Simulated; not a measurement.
# ZrH: biaxial against axial strain, part 2 of 3

This session takes ZrH and sets out to strain the cell in the xy plane and along z independently.

DFT PBEsol, scalar-relativistic, plane waves, PAW.

**8. p = 0.000, q = 0.080**

input.yaml

```yaml
crystal:
  lattice:
    - [3.2427916985, 0.0, 0.0]
    - [0.0, 3.2427916985, 0.0]
    - [0.0, 0.0, 5.34384]
  atoms:
    - { symbol: Zr, position: [0.0, 0.5, 0.0] }
    - { symbol: Zr, position: [0.5, 0.0, 0.5] }
    - { symbol: H, position: [0.0, 0.0, 0.75] }
    - { symbol: H, position: [0.0, 0.0, 0.25] }
basis:
  ecutwfc: 420
kpoints:
  mp_grid: { grid: [14, 14, 10] }
hamiltonian:
  xc: pbesol
scf:
  occupations: { method: gaussian, width: 0.15 }
output:
  forces: true
  stress: true
  eigenvalues: true
```

Started as:

```sh
> dft run input.yaml --threads 1 --pin off --max-ram 2560MiB --backend cpu --events-out ev --progress --plain --runs-dir out
```

Log (excerpt; [...] marks lines left out):

```text
[...]
SCF converged after 6 iterations
Free energy (F): -8290.263840 eV
[...]
E sigma→0 (E₀):  -8290.250721 eV
Entropy (-TS):   -0.026238 eV (-6.559 meV/atom)
Fermi energy:    11.464375 eV
[...]
--- Forces (eV/Å), atoms counted from 1 ---
  atom   1  Zr     0.00000000     0.00000000     0.00000000
  atom   2  Zr     0.00000000    -0.00000000     0.00000000
  atom   3  H      0.00000000     0.00000000    -0.00000000
[...]
--- Stress (GPa, compression-positive) ---
       -8.760229       0.000000       0.000000
        0.000000      -8.760229       0.000000
        0.000000       0.000000     -14.105968
  P = ⅓ Tr σ = -10.5421 GPa (-105.421 kbar)
--- Band table (eV; the first three rows and the last of 216) ---
  k-point 0: bands = ["-37.4358", "-37.3743", "-15.7329", "-15.2790", "-15.2790", "-15.2341", "-15.1337", "-15.1337", "3.4686", "7.7451", "8.7248", "9.0474", "11.2814", "12.5038", "12.5038", "13.0193", "15.0528"]
[...]
```

It took 8.7 s on 1 thread of Arm Neoverse V1, shared host; peak memory 0.43 GiB.

**9. p = 0.080, q = -0.080**

Edit input.yaml of step 8 so:

```diff
@@ -2,5 +2,5 @@
   lattice:
-    - [3.2427916985, 0.0, 0.0]
-    - [0.0, 3.2427916985, 0.0]
-    - [0.0, 0.0, 5.34384]
+    - [3.5022150344, 0.0, 0.0]
+    - [0.0, 3.5022150344, 0.0]
+    - [0.0, 0.0, 4.55216]
   atoms:
```

Started as:

```sh
> dft run input.yaml --threads 1 --pin off --max-ram 2560MiB --backend cpu --events-out ev --progress --plain --runs-dir out
```

Log (excerpt; [...] marks lines left out):

```text
[...]
SCF converged after 6 iterations
Free energy (F): -8290.210077 eV
[...]
E sigma→0 (E₀):  -8290.191611 eV
Entropy (-TS):   -0.036933 eV (-9.233 meV/atom)
Fermi energy:    11.745655 eV
[...]
--- Forces (eV/Å), atoms counted from 1 ---
  atom   1  Zr     0.00000000    -0.00000000     0.00000000
  atom   2  Zr     0.00000000     0.00000000     0.00000000
  atom   3  H      0.00000000     0.00000000     0.00000000
[...]
--- Stress (GPa, compression-positive) ---
      -10.248133       0.000000       0.000000
        0.000000     -10.248133       0.000000
        0.000000       0.000000      -7.426174
  P = ⅓ Tr σ = -9.3075 GPa (-93.075 kbar)
--- Band table (eV; the first three rows and the last of 216) ---
  k-point 0: bands = ["-37.3455", "-37.2380", "-15.6285", "-15.3904", "-15.3904", "-15.0678", "-15.0615", "-15.0615", "3.1856", "8.6911", "8.9188", "8.9626", "11.8756", "11.8756", "12.5378", "13.7887", "14.6847"]
[...]
```

It took 8.7 s on 1 thread of Arm Neoverse V1, shared host; peak memory 0.43 GiB.

**10. Point p = 0.080, q = 0.000**

Edit input.yaml of step 9 so:

```diff
@@ -4,3 +4,3 @@
     - [0.0, 3.5022150344, 0.0]
-    - [0.0, 0.0, 4.55216]
+    - [0.0, 0.0, 4.948]
   atoms:
```

Started as:

```sh
> dft run input.yaml --threads 1 --pin off --max-ram 2560MiB --backend cpu --events-out ev --progress --plain --runs-dir out
```

Log (excerpt; [...] marks lines left out):

```text
[...]
SCF converged after 6 iterations
Free energy (F): -8289.903189 eV
[...]
E sigma→0 (E₀):  -8289.887087 eV
Entropy (-TS):   -0.032204 eV (-8.051 meV/atom)
Fermi energy:    10.599725 eV
[...]
--- Forces (eV/Å), atoms counted from 1 ---
  atom   1  Zr     0.00000000     0.00000000     0.00000000
  atom   2  Zr     0.00000000     0.00000000     0.00000000
  atom   3  H      0.00000000     0.00000000     0.00000000
[...]
--- Stress (GPa, compression-positive) ---
      -16.263400       0.000000       0.000000
        0.000000     -16.263400       0.000000
        0.000000       0.000000     -12.976210
  P = ⅓ Tr σ = -15.1677 GPa (-151.677 kbar)
--- Band table (eV; the first three rows and the last of 216) ---
  k-point 0: bands = ["-38.7106", "-38.6473", "-16.8982", "-16.6932", "-16.6932", "-16.4790", "-16.4778", "-16.4778", "2.5134", "7.3019", "7.9289", "8.0225", "10.8836", "10.8836", "10.9337", "12.8731", "12.9066"]
[...]
```

It took 9.6 s on 1 thread of Arm Neoverse V1, shared host; peak memory 0.45 GiB.

**11. Point p = 0.080, q = 0.080**

Edit input.yaml of step 10 so:

```diff
@@ -4,3 +4,3 @@
     - [0.0, 3.5022150344, 0.0]
-    - [0.0, 0.0, 4.948]
+    - [0.0, 0.0, 5.34384]
   atoms:
```

Started as:

```sh
> dft run input.yaml --threads 1 --pin off --max-ram 2560MiB --backend cpu --events-out ev --progress --plain --runs-dir out
```

Log (excerpt; [...] marks lines left out):

```text
[...]
SCF converged after 6 iterations
Free energy (F): -8289.411203 eV
[...]
E sigma→0 (E₀):  -8289.396750 eV
Entropy (-TS):   -0.028906 eV (-7.227 meV/atom)
Fermi energy:    9.560764 eV
[...]
--- Forces (eV/Å), atoms counted from 1 ---
  atom   1  Zr     0.00000000    -0.00000000     0.00000000
  atom   2  Zr     0.00000000     0.00000000     0.00000000
  atom   3  H      0.00000000     0.00000000     0.00000000
[...]
--- Stress (GPa, compression-positive) ---
      -19.018955       0.000000       0.000000
        0.000000     -19.018955       0.000000
        0.000000       0.000000     -19.445299
  P = ⅓ Tr σ = -19.1611 GPa (-191.611 kbar)
--- Band table (eV; the first three rows and the last of 216) ---
  k-point 0: bands = ["-39.8785", "-39.8420", "-18.0004", "-17.8041", "-17.8041", "-17.6984", "-17.6749", "-17.6749", "1.9626", "6.0138", "7.1823", "7.2706", "9.6126", "10.0890", "10.0890", "11.2730", "12.0335"]
[...]
```

Run time: 10 s. Hardware: 1 thread of Arm Neoverse V1, shared host; peak memory 0.46 GiB.

**12. p = -0.080, q = -0.040**

Edit input.yaml of step 11 so:

```diff
@@ -2,5 +2,5 @@
   lattice:
-    - [3.5022150344, 0.0, 0.0]
-    - [0.0, 3.5022150344, 0.0]
-    - [0.0, 0.0, 5.34384]
+    - [2.9833683626, 0.0, 0.0]
+    - [0.0, 2.9833683626, 0.0]
+    - [0.0, 0.0, 4.75008]
   atoms:
```

Started as:

```sh
> dft run input.yaml --threads 1 --pin off --max-ram 2560MiB --backend cpu --events-out ev --progress --plain --runs-dir out
```

Log (excerpt; [...] marks lines left out):

```text
[...]
SCF converged after 6 iterations
Free energy (F): -8289.767544 eV
[...]
E sigma→0 (E₀):  -8289.755463 eV
Entropy (-TS):   -0.024162 eV (-6.041 meV/atom)
Fermi energy:    15.983249 eV
[...]
--- Forces (eV/Å), atoms counted from 1 ---
  atom   1  Zr     0.00000000     0.00000000     0.00000000
  atom   2  Zr     0.00000000     0.00000000     0.00000000
  atom   3  H      0.00000000     0.00000000     0.00000000
[...]
--- Stress (GPa, compression-positive) ---
       30.390047       0.000000       0.000000
        0.000000      30.390047       0.000000
        0.000000       0.000000      33.122682
  P = ⅓ Tr σ = 31.3009 GPa (313.009 kbar)
--- Band table (eV; the first three rows and the last of 216) ---
  k-point 0: bands = ["-32.3024", "-32.0613", "-11.1364", "-10.0152", "-10.0152", "-9.7637", "-9.6504", "-9.6504", "6.9038", "12.3345", "12.6176", "12.8471", "15.7635", "16.9961", "16.9961", "18.4031", "20.6554"]
[...]
```

Run time: 6.8 s. Hardware: 1 thread of Arm Neoverse V1, shared host; peak memory 0.4 GiB.

**13. Point p = -0.080, q = 0.040**

Edit input.yaml of step 12 so:

```diff
@@ -4,3 +4,3 @@
     - [0.0, 2.9833683626, 0.0]
-    - [0.0, 0.0, 4.75008]
+    - [0.0, 0.0, 5.14592]
   atoms:
```

Started as:

```sh
> dft run input.yaml --threads 1 --pin off --max-ram 2560MiB --backend cpu --events-out ev --progress --plain --runs-dir out
```

Log (excerpt; [...] marks lines left out):

```text
[...]
SCF converged after 6 iterations
Free energy (F): -8290.215468 eV
[...]
E sigma→0 (E₀):  -8290.203160 eV
Entropy (-TS):   -0.024617 eV (-6.154 meV/atom)
Fermi energy:    14.465463 eV
[...]
--- Forces (eV/Å), atoms counted from 1 ---
  atom   1  Zr     0.00000000    -0.00000000     0.00000000
  atom   2  Zr     0.00000000     0.00000000     0.00000000
  atom   3  H      0.00000000     0.00000000     0.00000000
[...]
--- Stress (GPa, compression-positive) ---
       16.366726       0.000000       0.000000
        0.000000      16.366726       0.000000
        0.000000       0.000000       8.674840
  P = ⅓ Tr σ = 13.8028 GPa (138.028 kbar)
--- Band table (eV; the first three rows and the last of 216) ---
  k-point 0: bands = ["-33.8248", "-33.6881", "-12.4596", "-11.4821", "-11.4752", "-11.4752", "-11.2595", "-11.2595", "5.9112", "10.9274", "11.2677", "11.6866", "14.0344", "15.9662", "16.0408", "16.0408", "19.4862"]
[...]
```

It took 7.1 s on 1 thread of Arm Neoverse V1, shared host; peak memory 0.41 GiB.

**14. Point p = -0.040, q = -0.080**

Edit input.yaml of step 13 so:

```diff
@@ -2,5 +2,5 @@
   lattice:
-    - [2.9833683626, 0.0, 0.0]
-    - [0.0, 2.9833683626, 0.0]
-    - [0.0, 0.0, 5.14592]
+    - [3.1130800306, 0.0, 0.0]
+    - [0.0, 3.1130800306, 0.0]
+    - [0.0, 0.0, 4.55216]
   atoms:
```

Started as:

```sh
> dft run input.yaml --threads 1 --pin off --max-ram 2560MiB --backend cpu --events-out ev --progress --plain --runs-dir out
```

Log (excerpt; [...] marks lines left out):

```text
[...]
SCF converged after 6 iterations
Free energy (F): -8290.004627 eV
[...]
E sigma→0 (E₀):  -8289.994059 eV
Entropy (-TS):   -0.021137 eV (-5.284 meV/atom)
Fermi energy:    15.402410 eV
[...]
--- Forces (eV/Å), atoms counted from 1 ---
  atom   1  Zr     0.00000000    -0.00000000    -0.00000000
  atom   2  Zr     0.00000000    -0.00000000    -0.00000000
  atom   3  H     -0.00000000     0.00000000    -0.00000000
[...]
--- Stress (GPa, compression-positive) ---
       21.230823       0.000000       0.000000
        0.000000      21.230823      -0.000000
        0.000000      -0.000000      27.630106
  P = ⅓ Tr σ = 23.3639 GPa (233.639 kbar)
--- Band table (eV; the first three rows and the last of 216) ---
  k-point 0: bands = ["-33.1279", "-32.8840", "-11.8456", "-11.0234", "-11.0234", "-10.6036", "-10.5936", "-10.5936", "6.1373", "11.7048", "11.8208", "12.3590", "15.5574", "15.8443", "15.8443", "18.4764", "19.0202"]
[...]
```

Wall time 7.8 s (1 thread of Arm Neoverse V1, shared host); peak memory 0.41 GiB.

**15. Point p = -0.040, q = 0.000**

Edit input.yaml of step 14 so:

```diff
@@ -4,3 +4,3 @@
     - [0.0, 3.1130800306, 0.0]
-    - [0.0, 0.0, 4.55216]
+    - [0.0, 0.0, 4.948]
   atoms:
```

Started as:

```sh
> dft run input.yaml --threads 1 --pin off --max-ram 2560MiB --backend cpu --events-out ev --progress --plain --runs-dir out
```

Log (excerpt; [...] marks lines left out):

```text
[...]
SCF converged after 6 iterations
Free energy (F): -8290.422198 eV
[...]
E sigma→0 (E₀):  -8290.411074 eV
Entropy (-TS):   -0.022249 eV (-5.562 meV/atom)
Fermi energy:    13.872907 eV
[...]
--- Forces (eV/Å), atoms counted from 1 ---
  atom   1  Zr     0.00000000     0.00000000     0.00000000
  atom   2  Zr     0.00000000    -0.00000000    -0.00000000
  atom   3  H     -0.00000000     0.00000000    -0.00000000
[...]
--- Stress (GPa, compression-positive) ---
        7.912804       0.000000       0.000000
        0.000000       7.912804      -0.000000
        0.000000      -0.000000       7.425308
  P = ⅓ Tr σ = 7.7503 GPa (77.503 kbar)
--- Band table (eV; the first three rows and the last of 216) ---
  k-point 0: bands = ["-34.6809", "-34.5403", "-13.2320", "-12.4978", "-12.4978", "-12.3255", "-12.2409", "-12.2409", "5.1970", "10.4296", "10.6440", "10.8936", "13.7390", "14.8117", "14.8117", "16.0299", "17.9090"]
[...]
```

Wall time 8.1 s (1 thread of Arm Neoverse V1, shared host); peak memory 0.41 GiB.

**16. p = -0.040, q = 0.080**

Edit input.yaml of step 15 so:

```diff
@@ -4,3 +4,3 @@
     - [0.0, 3.1130800306, 0.0]
-    - [0.0, 0.0, 4.948]
+    - [0.0, 0.0, 5.34384]
   atoms:
```

Started as:

```sh
> dft run input.yaml --threads 1 --pin off --max-ram 2560MiB --backend cpu --events-out ev --progress --plain --runs-dir out
```

Log (excerpt; [...] marks lines left out):

```text
[...]
SCF converged after 6 iterations
Free energy (F): -8290.394326 eV
[...]
E sigma→0 (E₀):  -8290.381038 eV
Entropy (-TS):   -0.026577 eV (-6.644 meV/atom)
Fermi energy:    12.564582 eV
[...]
--- Forces (eV/Å), atoms counted from 1 ---
  atom   1  Zr     0.00000000     0.00000000     0.00000000
  atom   2  Zr     0.00000000    -0.00000000    -0.00000000
  atom   3  H     -0.00000000     0.00000000    -0.00000000
[...]
--- Stress (GPa, compression-positive) ---
       -0.223097       0.000000       0.000000
        0.000000      -0.223097      -0.000000
        0.000000      -0.000000      -8.877896
  P = ⅓ Tr σ = -3.1080 GPa (-31.080 kbar)
--- Band table (eV; the first three rows and the last of 216) ---
  k-point 0: bands = ["-36.0381", "-35.9586", "-14.4515", "-13.8127", "-13.7984", "-13.7984", "-13.6415", "-13.6415", "4.3969", "8.8254", "9.6662", "10.0930", "12.2339", "13.9404", "13.9592", "13.9592", "16.8667"]
[...]
```

Wall time 8.3 s (1 thread of Arm Neoverse V1, shared host); peak memory 0.42 GiB.

**17. At p = 0.000, q = -0.040**

Edit input.yaml of step 16 so:

```diff
@@ -2,5 +2,5 @@
   lattice:
-    - [3.1130800306, 0.0, 0.0]
-    - [0.0, 3.1130800306, 0.0]
-    - [0.0, 0.0, 5.34384]
+    - [3.2427916985, 0.0, 0.0]
+    - [0.0, 3.2427916985, 0.0]
+    - [0.0, 0.0, 4.75008]
   atoms:
```

Started as:

```sh
> dft run input.yaml --threads 1 --pin off --max-ram 2560MiB --backend cpu --events-out ev --progress --plain --runs-dir out
```

Log (excerpt; [...] marks lines left out):

```text
[...]
SCF converged after 6 iterations
Free energy (F): -8290.448155 eV
[...]
E sigma→0 (E₀):  -8290.436111 eV
Entropy (-TS):   -0.024088 eV (-6.022 meV/atom)
Fermi energy:    13.359353 eV
[...]
--- Forces (eV/Å), atoms counted from 1 ---
  atom   1  Zr     0.00000000    -0.00000000     0.00000000
  atom   2  Zr     0.00000000     0.00000000     0.00000000
  atom   3  H      0.00000000     0.00000000     0.00000000
[...]
--- Stress (GPa, compression-positive) ---
        1.293363       0.000000       0.000000
        0.000000       1.293363       0.000000
        0.000000       0.000000       5.703319
  P = ⅓ Tr σ = 2.7633 GPa (27.633 kbar)
--- Band table (eV; the first three rows and the last of 216) ---
  k-point 0: bands = ["-35.4276", "-35.2853", "-13.8930", "-13.3660", "-13.3660", "-13.0686", "-13.0609", "-13.0609", "4.5684", "10.0766", "10.1480", "10.2044", "13.5481", "13.8149", "13.8149", "16.0427", "16.5257"]
[...]
```

Run time: 8 s. Hardware: 1 thread of Arm Neoverse V1, shared host; peak memory 0.42 GiB.

**18. p = 0.000, q = 0.040**

Edit input.yaml of step 17 so:

```diff
@@ -4,3 +4,3 @@
     - [0.0, 3.2427916985, 0.0]
-    - [0.0, 0.0, 4.75008]
+    - [0.0, 0.0, 5.14592]
   atoms:
```

Started as:

```sh
> dft run input.yaml --threads 1 --pin off --max-ram 2560MiB --backend cpu --events-out ev --progress --plain --runs-dir out
```

Log (excerpt; [...] marks lines left out):

```text
Warning: RAYON_NUM_THREADS=1 ignored (pool sized by the plan → 1); use --threads N
[...]
[... 4 set-up lines as earlier in the session ...]
[...]
Crystal: 4 atoms, lattice volume = 54.113 Å³
[...]
  atom   4  H      0.00000000     0.00000000     0.00000000
[...]
--- Stress (GPa, compression-positive) ---
       -6.323040       0.000000       0.000000
        0.000000      -6.323040      -0.000000
        0.000000      -0.000000      -8.290792
  P = ⅓ Tr σ = -6.9790 GPa (-69.790 kbar)
--- Band table (eV; the first three rows and the last of 216) ---
  k-point 0: bands = ["-36.8131", "-36.7313", "-15.1583", "-14.6827", "-14.6827", "-14.5636", "-14.4991", "-14.4991", "3.8070", "8.4498", "9.1804", "9.4054", "11.9673", "12.9008", "12.9008", "13.9545", "15.5263"]
[...]
```

Wall time 8.7 s (1 thread of Arm Neoverse V1, shared host); peak memory 0.43 GiB.

**19. At p = 0.040, q = -0.080**

Edit input.yaml of step 18 so:

```diff
@@ -2,5 +2,5 @@
   lattice:
-    - [3.2427916985, 0.0, 0.0]
-    - [0.0, 3.2427916985, 0.0]
-    - [0.0, 0.0, 5.14592]
+    - [3.3725033664, 0.0, 0.0]
+    - [0.0, 3.3725033664, 0.0]
+    - [0.0, 0.0, 4.55216]
   atoms:
```

Started as:

```sh
> dft run input.yaml --threads 1 --pin off --max-ram 2560MiB --backend cpu --events-out ev --progress --plain --runs-dir out
```

Log (excerpt; [...] marks lines left out):

```text
[...]
SCF converged after 6 iterations
Free energy (F): -8290.379722 eV
[...]
E sigma→0 (E₀):  -8290.363238 eV
Entropy (-TS):   -0.032968 eV (-8.242 meV/atom)
Fermi energy:    12.857025 eV
[...]
--- Forces (eV/Å), atoms counted from 1 ---
  atom   1  Zr     0.00000000    -0.00000000     0.00000000
  atom   2  Zr     0.00000000     0.00000000     0.00000000
  atom   3  H      0.00000000     0.00000000    -0.00000000
[...]
--- Stress (GPa, compression-positive) ---
       -2.729401       0.000000       0.000000
        0.000000      -2.729401       0.000000
        0.000000       0.000000       0.690597
  P = ⅓ Tr σ = -1.5894 GPa (-15.894 kbar)
--- Band table (eV; the first three rows and the last of 216) ---
  k-point 0: bands = ["-36.0602", "-35.9184", "-14.4548", "-14.0861", "-14.0861", "-13.7248", "-13.7248", "-13.7212", "4.0231", "9.6204", "9.7627", "9.8819", "13.0369", "13.0369", "13.4623", "15.3207", "15.9124"]
[...]
```

It took 8.2 s on 1 thread of Arm Neoverse V1, shared host; peak memory 0.42 GiB.

**20. At p = 0.040, q = 0.000**

Edit input.yaml of step 19 so:

```diff
@@ -4,3 +4,3 @@
     - [0.0, 3.3725033664, 0.0]
-    - [0.0, 0.0, 4.55216]
+    - [0.0, 0.0, 4.948]
   atoms:
```

Started as:

```sh
> dft run input.yaml --threads 1 --pin off --max-ram 2560MiB --backend cpu --events-out ev --progress --plain --runs-dir out
```

Log (excerpt; [...] marks lines left out):

```text
Warning: RAYON_NUM_THREADS=1 ignored (pool sized by the plan → 1); use --threads N
[...]
[... 4 set-up lines as earlier in the session ...]
[...]
Crystal: 4 atoms, lattice volume = 56.277 Å³
[...]
  atom   4  H      0.00000000     0.00000000    -0.00000000
[...]
--- Stress (GPa, compression-positive) ---
      -10.910086       0.000000       0.000000
        0.000000     -10.910086       0.000000
        0.000000       0.000000      -8.083423
  P = ⅓ Tr σ = -9.9679 GPa (-99.679 kbar)
--- Band table (eV; the first three rows and the last of 216) ---
  k-point 0: bands = ["-37.4864", "-37.4036", "-15.7678", "-15.4389", "-15.4389", "-15.2240", "-15.2164", "-15.2164", "3.2843", "8.1896", "8.7872", "8.8071", "11.7883", "12.0338", "12.0338", "13.9212", "14.3487"]
[...]
```

Wall time 9.2 s (1 thread of Arm Neoverse V1, shared host); peak memory 0.43 GiB.

(Continued in part 3 of 3.)
